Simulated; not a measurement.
# CoGe (quartet): PBE, r2SCAN, PBE0, B3LYP, r2SCAN0, wB97M-V over vertical spin and charge gaps, def2-SVP, part 2 of 3

Gaussian basis; def2-SVP, all electrons in the functionals. The steps go on from the part before.

## Step 14: PBE0, charge 0, sextet

File in.yaml:

```yaml
crystal:
  periodic: [false, false, false]
  atoms:
    - {symbol: Co, position_ang: [0.000000, 0.000000, 0.000000]}
    - {symbol: Ge, position_ang: [0.000000, 0.000000, 2.312000]}
basis:
  gaussian: {orbitals: def2-SVP}
magnetization: {spin_polarized: true, initial_magnetization: 5}
hamiltonian: {xc: {name: PBE0}}
output: {orbitals: {seedname: orbitals}}
```

On the command line:

```
$ dft run in.yaml --threads 1 --pin off --events-out ev --progress --plain --max-ram 2393MiB
```

The program printed, shortened:

```text
Functional definition: PBE0
  name "PBE0"
  cite "Adamo & Barone, J. Chem. Phys. 110, 6158 (1999) doi:10.1063/1.478522"
  cite "Perdew, Burke & Ernzerhof, Phys. Rev. Lett. 77, 3865 (1996) doi:10.1103/PhysRevLett.77.3865"
  parent pbe
[...]
648 factors; integrals over basis functions are off by at most 6.7e-4 eV
[...]
mean field -94116.86389977 eV, -3458.7309536150 hartree, gradient 6.2e-6 eV, S^2 8.771983; 8 other end points of the search recorded, 0 dependent functions left out
reference -94116.86393055 eV, -3458.7309547462 hartree; 32, 27 occupied and 31, 36 virtual orbitals, 648 factors
Total energy: -94116.86393055 eV, -3458.7309547462 hartree
```

Wall time 12 s (1 thread of Intel Xeon 6975P-C, shared host).

From the report: ⟨S²⟩ of the determinant 8.772 (pure sextet: 8.75).

From charge 0, quartet: +9.7 kcal/mol.

The fields below are evaluated on a grid from the run's orbitals.

Frontier orbitals at PBE0/def2-SVP (alpha spin), with the share of their density that lies nearest to each atom:

| orbital | energy (eV) | lies on |
| --- | --- | --- |
| HOMO | -4.72 | Ge2 84 %; Co1 16 % |
| LUMO | -2.14 | Co1 54 %; Ge2 46 % |

ELF in a plane through or near 2 of the atoms.

Ten even steps from ' ' (0.00) to '@' (0.77):
```
                                ....::::....            
            ....::--::::......::::--====----....        
        ....::------------------==********==--::..      
      ..::::::........::--====++##%%@@@@%%**++==::      
      ..::::..........::--==++**%%@@@@@@@@%%++==::..    
    ....................::==++##%%%%%%@@@@@@##**--..    
    ....................::++****++====**%%@@@@%%++::    
  ..........::::--++++----++++==::::::::==%%@@@@**::    
  ........::::==%%%%@@##--++++----##%%++--**@@@@##--..  
  ......::::::++@@--==%%==++++::**##++%%--++%%@@##--..  
  ......::::::++@@====%%==++++::****--%%--++%%@@##--..  
  ........::::==%%@@@@**--++++----%%@@++--**@@@@##--..  
  ..........::--==++==--::++++==--------++%%@@@@**::    
    ........::::::......::==****++====**%%@@@@%%++::    
    ....................::==++##%%%%%%@@@@@@##**--..    
      ..::............::--==++**%%@@@@@@@@%%++==::..    
      ..::::........::::--====++##%%%%@@%%**++==::      
        ....::::----------------==++******==--::..      
            ....::----::......::::--====----....        
                                ....::::....            
```
The map spans 7.5 Å across and 5.2 Å up, centred on the molecule. Atoms in the plane (x, y in Å): Co1 (-1.2, 0.0), Ge2 (1.2, 0.0).

log10 of the density (e/Å³) in the same plane.

Ten even steps from '0' (-4.0) to '9' (2.0):
```
0000111122222222222222211100
0001112222223333333332222110
0011222333333333333333322210
0112223333444444444443332211
0122333344444444444444333221
1122334444444445555554443221
1223344555555555555555443322
1223445567765555666655444322
1233445678876556788765544322
1233455789986666899865544322
1233455789986666899875544322
1233445678876556788765544322
1223445667765555667665444322
1223344555555555556555443322
1122334444444445555554443221
0122333344444444444444333221
0112223333444444444443332211
0011222333333333333333322210
0001112222223333333332222110
0000111122222222222222211100
```
The map spans 7.5 Å across and 5.2 Å up, centred on the molecule. Atoms in the plane (x, y in Å): Co1 (-1.2, 0.0), Ge2 (1.2, 0.0).

On the surface of density 0.002 e/bohr³ the electrostatic potential runs from -0.73 V near Ge2 to 2.28 V near Co1.

The spin density lies nearest to Co1 66 %; Ge2 34 %.

## Step 15: PBE0, charge 1, triplet

in.yaml: that of step 14 with these lines changed.

```diff
@@ -7,3 +7,4 @@
   gaussian: {orbitals: def2-SVP}
-magnetization: {spin_polarized: true, initial_magnetization: 5}
+total_charge: 1
+magnetization: {spin_polarized: true, initial_magnetization: 2}
 hamiltonian: {xc: {name: PBE0}}
```

The command is unchanged.

The program printed, shortened:

```text
Functional definition: PBE0
  name "PBE0"
  cite "Adamo & Barone, J. Chem. Phys. 110, 6158 (1999) doi:10.1063/1.478522"
  cite "Perdew, Burke & Ernzerhof, Phys. Rev. Lett. 77, 3865 (1996) doi:10.1103/PhysRevLett.77.3865"
  parent pbe
[...]
648 factors; integrals over basis functions are off by at most 6.7e-4 eV
[...]
mean field -94110.75284011 eV, -3458.5063763146 hartree, gradient 3.8e-6 eV, S^2 2.192996; 2 other end points of the search recorded, 0 dependent functions left out
reference -94110.75286805 eV, -3458.5063773414 hartree; 30, 28 occupied and 33, 35 virtual orbitals, 648 factors
Total energy: -94110.75286805 eV, -3458.5063773414 hartree
```

It took 4.6 s on 1 thread of Intel Xeon 6975P-C, shared host.

From the report: ⟨S²⟩ of the determinant 2.193 (pure triplet: 2.00).

From charge 0, quartet: +150.6 kcal/mol.

Orbitals, density, ELF and potential are computed afterwards from the orbital file.

Frontier orbitals at PBE0/def2-SVP (alpha spin), with the share of their density that lies nearest to each atom:

| orbital | energy (eV) | lies on |
| --- | --- | --- |
| HOMO-1 | -13.91 | Co1 100 % |
| HOMO | -11.49 | Ge2 52 %; Co1 48 % |
| LUMO | -8.39 | Ge2 86 %; Co1 14 % |

ELF in a plane through or near 2 of the atoms.

Ten even steps from '0' (0.00) to '9' (0.98):
```
0000000000000000000000000000
0000000001111000000000000000
0000000001122110000011000000
0000000000013321112333321000
0000000000013442222455542100
0000000000013565323578875310
0000000000013675322469998520
0000000122223664212248999741
0000000366652453266437999852
0000000372352453464636999862
0000000363352453453636999862
0000000367752453367437999852
0000000133323564222248999741
0000000000013675322469998520
0000000000013565323578875310
0000000000013442223456442100
0000000000013321112334321000
0000000001122110000011100000
0000000001111000000000000000
0000000000000000000000000000
```
The map spans 7.5 Å across and 5.2 Å up, centred on the molecule. Atoms in the plane (x, y in Å): Co1 (-1.2, 0.0), Ge2 (1.2, 0.0).

log10 of the density (e/Å³) in the same plane.

Values, 10 rows by 14 columns:
```
-4.0 -4.0 -3.7 -3.4 -3.1 -2.9 -2.9 -2.9 -3.0 -3.0 -3.0 -3.2 -3.4 -3.9
-4.0 -3.6 -3.0 -2.6 -2.3 -2.1 -2.0 -2.1 -2.1 -2.1 -2.2 -2.4 -2.7 -3.2
-3.9 -3.2 -2.6 -2.1 -1.7 -1.5 -1.5 -1.5 -1.4 -1.4 -1.5 -1.9 -2.2 -2.8
-3.6 -2.8 -2.0 -1.3 -0.7 -0.6 -0.7 -0.7 -0.6 -0.5 -0.7 -1.2 -1.7 -2.4
-3.4 -2.6 -1.6 -0.7  0.8  1.1 -0.1 -0.3  0.5  1.4  0.0 -0.8 -1.3 -2.1
-3.4 -2.5 -1.5 -0.5  1.2  1.6  0.1 -0.2  1.0  2.0  0.3 -0.7 -1.3 -2.1
-3.5 -2.7 -1.7 -0.9  0.1  0.3 -0.4 -0.5 -0.2  0.3 -0.3 -0.9 -1.5 -2.2
-3.7 -3.0 -2.3 -1.7 -1.2 -1.1 -1.1 -1.1 -1.0 -0.9 -1.1 -1.5 -1.9 -2.6
-4.0 -3.3 -2.7 -2.3 -1.9 -1.7 -1.7 -1.7 -1.6 -1.6 -1.7 -2.0 -2.4 -2.9
-4.0 -3.9 -3.3 -3.0 -2.7 -2.5 -2.5 -2.5 -2.6 -2.5 -2.6 -2.8 -3.0 -3.5
```
The map spans 7.5 Å across and 5.2 Å up, centred on the molecule. Atoms in the plane (x, y in Å): Co1 (-1.2, 0.0), Ge2 (1.2, 0.0).

On the surface of density 0.002 e/bohr³ the electrostatic potential runs from 4.03 V near Ge2 to 8.30 V near Co1.

The spin density lies nearest to Co1 84 %; Ge2 16 % (beta excess).

## Step 16: PBE0, charge 1, quintet

in.yaml: that of step 15 with these lines changed.

```diff
@@ -8,3 +8,3 @@
 total_charge: 1
-magnetization: {spin_polarized: true, initial_magnetization: 2}
+magnetization: {spin_polarized: true, initial_magnetization: 4}
 hamiltonian: {xc: {name: PBE0}}
```

Same command.

The program printed, shortened:

```text
Functional definition: PBE0
  name "PBE0"
  cite "Adamo & Barone, J. Chem. Phys. 110, 6158 (1999) doi:10.1063/1.478522"
  cite "Perdew, Burke & Ernzerhof, Phys. Rev. Lett. 77, 3865 (1996) doi:10.1103/PhysRevLett.77.3865"
  parent pbe
[...]
648 factors; integrals over basis functions are off by at most 6.7e-4 eV
[...]
mean field -94110.11940244 eV, -3458.4830979097 hartree, gradient 6.2e-6 eV, S^2 6.009325; 7 other end points of the search recorded, 0 dependent functions left out
reference -94110.11943173 eV, -3458.4830989860 hartree; 31, 27 occupied and 32, 36 virtual orbitals, 648 factors
Total energy: -94110.11943173 eV, -3458.4830989860 hartree
```

It took 25 s on 1 thread of Intel Xeon 6975P-C, shared host.

From the report: ⟨S²⟩ of the determinant 6.009 (pure quintet: 6.00).

From charge 0, quartet: +165.2 kcal/mol.

The fields below are evaluated on a grid from the run's orbitals.

Frontier orbitals at PBE0/def2-SVP (alpha spin), with the share of their density that lies nearest to each atom:

| orbital | energy (eV) | lies on |
| --- | --- | --- |
| HOMO | -10.84 | Ge2 87 %; Co1 13 % |
| LUMO | -8.75 | Ge2 85 %; Co1 15 % |

ELF in a plane through or near 2 of the atoms.

Ten even steps from ' ' (0.00) to '@' (0.86):
```
                                  ........              
                    ............::--------::..          
                    ..::::::::--==++****++==::::..      
                      ..::--==++**%%%%%%%%**==--::      
                      ..::====**##%%@@@@@@%%**==::..    
              ......    ..==++##%%%%%%@@@@@@%%##==..    
            ..::::::..  ..==**##**====**%%@@@@@@++::    
            ..::++**--....==++++::::::::++%%@@@@##--..  
          ....==##%%##==::==++----**##==--**@@@@%%==..  
          ..::++%%::==##==++++--++**==##--++@@@@%%==..  
          ..::++%%==--##==++++--++++--##--++@@@@%%==..  
            ..--**%%%%**--++++----##%%==--**@@@@%%==..  
                ::==**--::++**++--::--::++%%@@@@##--..  
                  ..::::::++**##**====**%%@@@@@@++::    
                  ....::::==++##%%%%%%@@@@@@%%##==..    
                    ....::--==**##%%@@@@@@%%**==::..    
                      ..::--==++**%%%%%%%%**==--..      
                  ....::::::::--==++****++==::::        
                  ..............::--------::..          
                                  ........              
```
The map spans 7.5 Å across and 5.2 Å up, centred on the molecule. Atoms in the plane (x, y in Å): Co1 (-1.2, 0.0), Ge2 (1.2, 0.0).

On the surface of density 0.002 e/bohr³ the electrostatic potential runs from 4.38 V near Ge2 to 8.50 V near Co1.

The spin density lies nearest to Co1 71 %; Ge2 29 %.

## Step 17: B3LYP, charge 0, quartet

File in.yaml:

```yaml
crystal:
  periodic: [false, false, false]
  atoms:
    - {symbol: Co, position_ang: [0.000000, 0.000000, 0.000000]}
    - {symbol: Ge, position_ang: [0.000000, 0.000000, 2.312000]}
basis:
  gaussian: {orbitals: def2-SVP}
magnetization: {spin_polarized: true, initial_magnetization: 3}
hamiltonian: {xc: {name: B3LYP}}
```

Launched as before.

The program printed, shortened:

```text
Functional definition: B3LYP
  name "B3LYP"
  cite "Stephens, Devlin, Chabalowski & Frisch, J. Phys. Chem. 98, 11623 (1994) doi:10.1021/j100096a001"
  cite "Becke, Phys. Rev. A 38, 3098 (1988) doi:10.1103/PhysRevA.38.3098"
  cite "Lee, Yang & Parr, Phys. Rev. B 37, 785 (1988) doi:10.1103/PhysRevB.37.785"
  cite "Vosko, Wilk & Nusair, Can. J. Phys. 58, 1200 (1980) doi:10.1139/p80-159"
[...]
648 factors; integrals over basis functions are off by at most 6.7e-4 eV
[...]
mean field -94133.15949767 eV, -3459.3298057921 hartree, gradient 5.7e-6 eV, S^2 3.996514; 4 other end points of the search recorded, 0 dependent functions left out
reference -94133.15968236 eV, -3459.3298125794 hartree; 31, 28 occupied and 32, 35 virtual orbitals, 648 factors
Total energy: -94133.15968236 eV, -3459.3298125794 hartree
```

Run time: 6.5 s. Hardware: 1 thread of Intel Xeon 6975P-C, shared host.

From the report: ⟨S²⟩ of the determinant 3.997 (pure quartet: 3.75).

## Step 18: B3LYP, charge 0, doublet

in.yaml: that of step 17 with these lines changed.

```diff
@@ -7,3 +7,3 @@
   gaussian: {orbitals: def2-SVP}
-magnetization: {spin_polarized: true, initial_magnetization: 3}
+magnetization: {spin_polarized: true, initial_magnetization: 1}
 hamiltonian: {xc: {name: B3LYP}}
```

Same command.

The program printed, shortened:

```text
Functional definition: B3LYP
  name "B3LYP"
  cite "Stephens, Devlin, Chabalowski & Frisch, J. Phys. Chem. 98, 11623 (1994) doi:10.1021/j100096a001"
  cite "Becke, Phys. Rev. A 38, 3098 (1988) doi:10.1103/PhysRevA.38.3098"
  cite "Lee, Yang & Parr, Phys. Rev. B 37, 785 (1988) doi:10.1103/PhysRevB.37.785"
  cite "Vosko, Wilk & Nusair, Can. J. Phys. 58, 1200 (1980) doi:10.1139/p80-159"
[...]
648 factors; integrals over basis functions are off by at most 6.7e-4 eV
[...]
mean field -94133.59298384 eV, -3459.3457361151 hartree, gradient 4.4e-6 eV, S^2 2.026431; 13 other end points of the search recorded, 0 dependent functions left out
reference -94133.59316506 eV, -3459.3457427749 hartree; 30, 29 occupied and 33, 34 virtual orbitals, 648 factors
Total energy: -94133.59316506 eV, -3459.3457427749 hartree
```

Wall time 21 s (1 thread of Intel Xeon 6975P-C, shared host).

From the report: ⟨S²⟩ of the determinant 2.026 (pure doublet: 0.75). The determinant of B3LYP (⟨S²⟩ 2.03) is far from a pure spin state, so its energy mixes those of several spin states; that is harmless only where they are near-degenerate.

From charge 0, quartet: -10.0 kcal/mol.

## Step 19: B3LYP, charge 0, sextet

in.yaml: that of step 18 with these lines changed.

```diff
@@ -7,3 +7,3 @@
   gaussian: {orbitals: def2-SVP}
-magnetization: {spin_polarized: true, initial_magnetization: 1}
+magnetization: {spin_polarized: true, initial_magnetization: 5}
 hamiltonian: {xc: {name: B3LYP}}
```

Launched as before.

The program printed, shortened:

```text
Functional definition: B3LYP
  name "B3LYP"
  cite "Stephens, Devlin, Chabalowski & Frisch, J. Phys. Chem. 98, 11623 (1994) doi:10.1021/j100096a001"
  cite "Becke, Phys. Rev. A 38, 3098 (1988) doi:10.1103/PhysRevA.38.3098"
  cite "Lee, Yang & Parr, Phys. Rev. B 37, 785 (1988) doi:10.1103/PhysRevB.37.785"
  cite "Vosko, Wilk & Nusair, Can. J. Phys. 58, 1200 (1980) doi:10.1139/p80-159"
[...]
648 factors; integrals over basis functions are off by at most 6.7e-4 eV
[...]
mean field -94132.47669347 eV, -3459.3047132008 hartree, gradient 6.4e-6 eV, S^2 8.764336; 7 other end points of the search recorded, 0 dependent functions left out
reference -94132.47688875 eV, -3459.3047203769 hartree; 32, 27 occupied and 31, 36 virtual orbitals, 648 factors
Total energy: -94132.47688875 eV, -3459.3047203769 hartree
```

It took 13 s on 1 thread of Intel Xeon 6975P-C, shared host.

From the report: ⟨S²⟩ of the determinant 8.764 (pure sextet: 8.75).

From charge 0, quartet: +15.7 kcal/mol.

## Step 20: B3LYP, charge 1, triplet

in.yaml: that of step 19 with these lines changed.

```diff
@@ -7,3 +7,4 @@
   gaussian: {orbitals: def2-SVP}
-magnetization: {spin_polarized: true, initial_magnetization: 5}
+total_charge: 1
+magnetization: {spin_polarized: true, initial_magnetization: 2}
 hamiltonian: {xc: {name: B3LYP}}
```

Launched as before.

The program printed, shortened:

```text
Functional definition: B3LYP
  name "B3LYP"
  cite "Stephens, Devlin, Chabalowski & Frisch, J. Phys. Chem. 98, 11623 (1994) doi:10.1021/j100096a001"
  cite "Becke, Phys. Rev. A 38, 3098 (1988) doi:10.1103/PhysRevA.38.3098"
  cite "Lee, Yang & Parr, Phys. Rev. B 37, 785 (1988) doi:10.1103/PhysRevB.37.785"
  cite "Vosko, Wilk & Nusair, Can. J. Phys. 58, 1200 (1980) doi:10.1139/p80-159"
[...]
648 factors; integrals over basis functions are off by at most 6.7e-4 eV
[...]
mean field -94126.62440151 eV, -3459.0896454379 hartree, gradient 1.6e-6 eV, S^2 2.174650; 2 other end points of the search recorded, 0 dependent functions left out
reference -94126.62459649 eV, -3459.0896526034 hartree; 30, 28 occupied and 33, 35 virtual orbitals, 648 factors
Total energy: -94126.62459649 eV, -3459.0896526034 hartree
```

Run time: 4.1 s. Hardware: 1 thread of Intel Xeon 6975P-C, shared host.

From the report: ⟨S²⟩ of the determinant 2.175 (pure triplet: 2.00).

From charge 0, quartet: +150.7 kcal/mol.

(Part 2 of 3 ends here.)
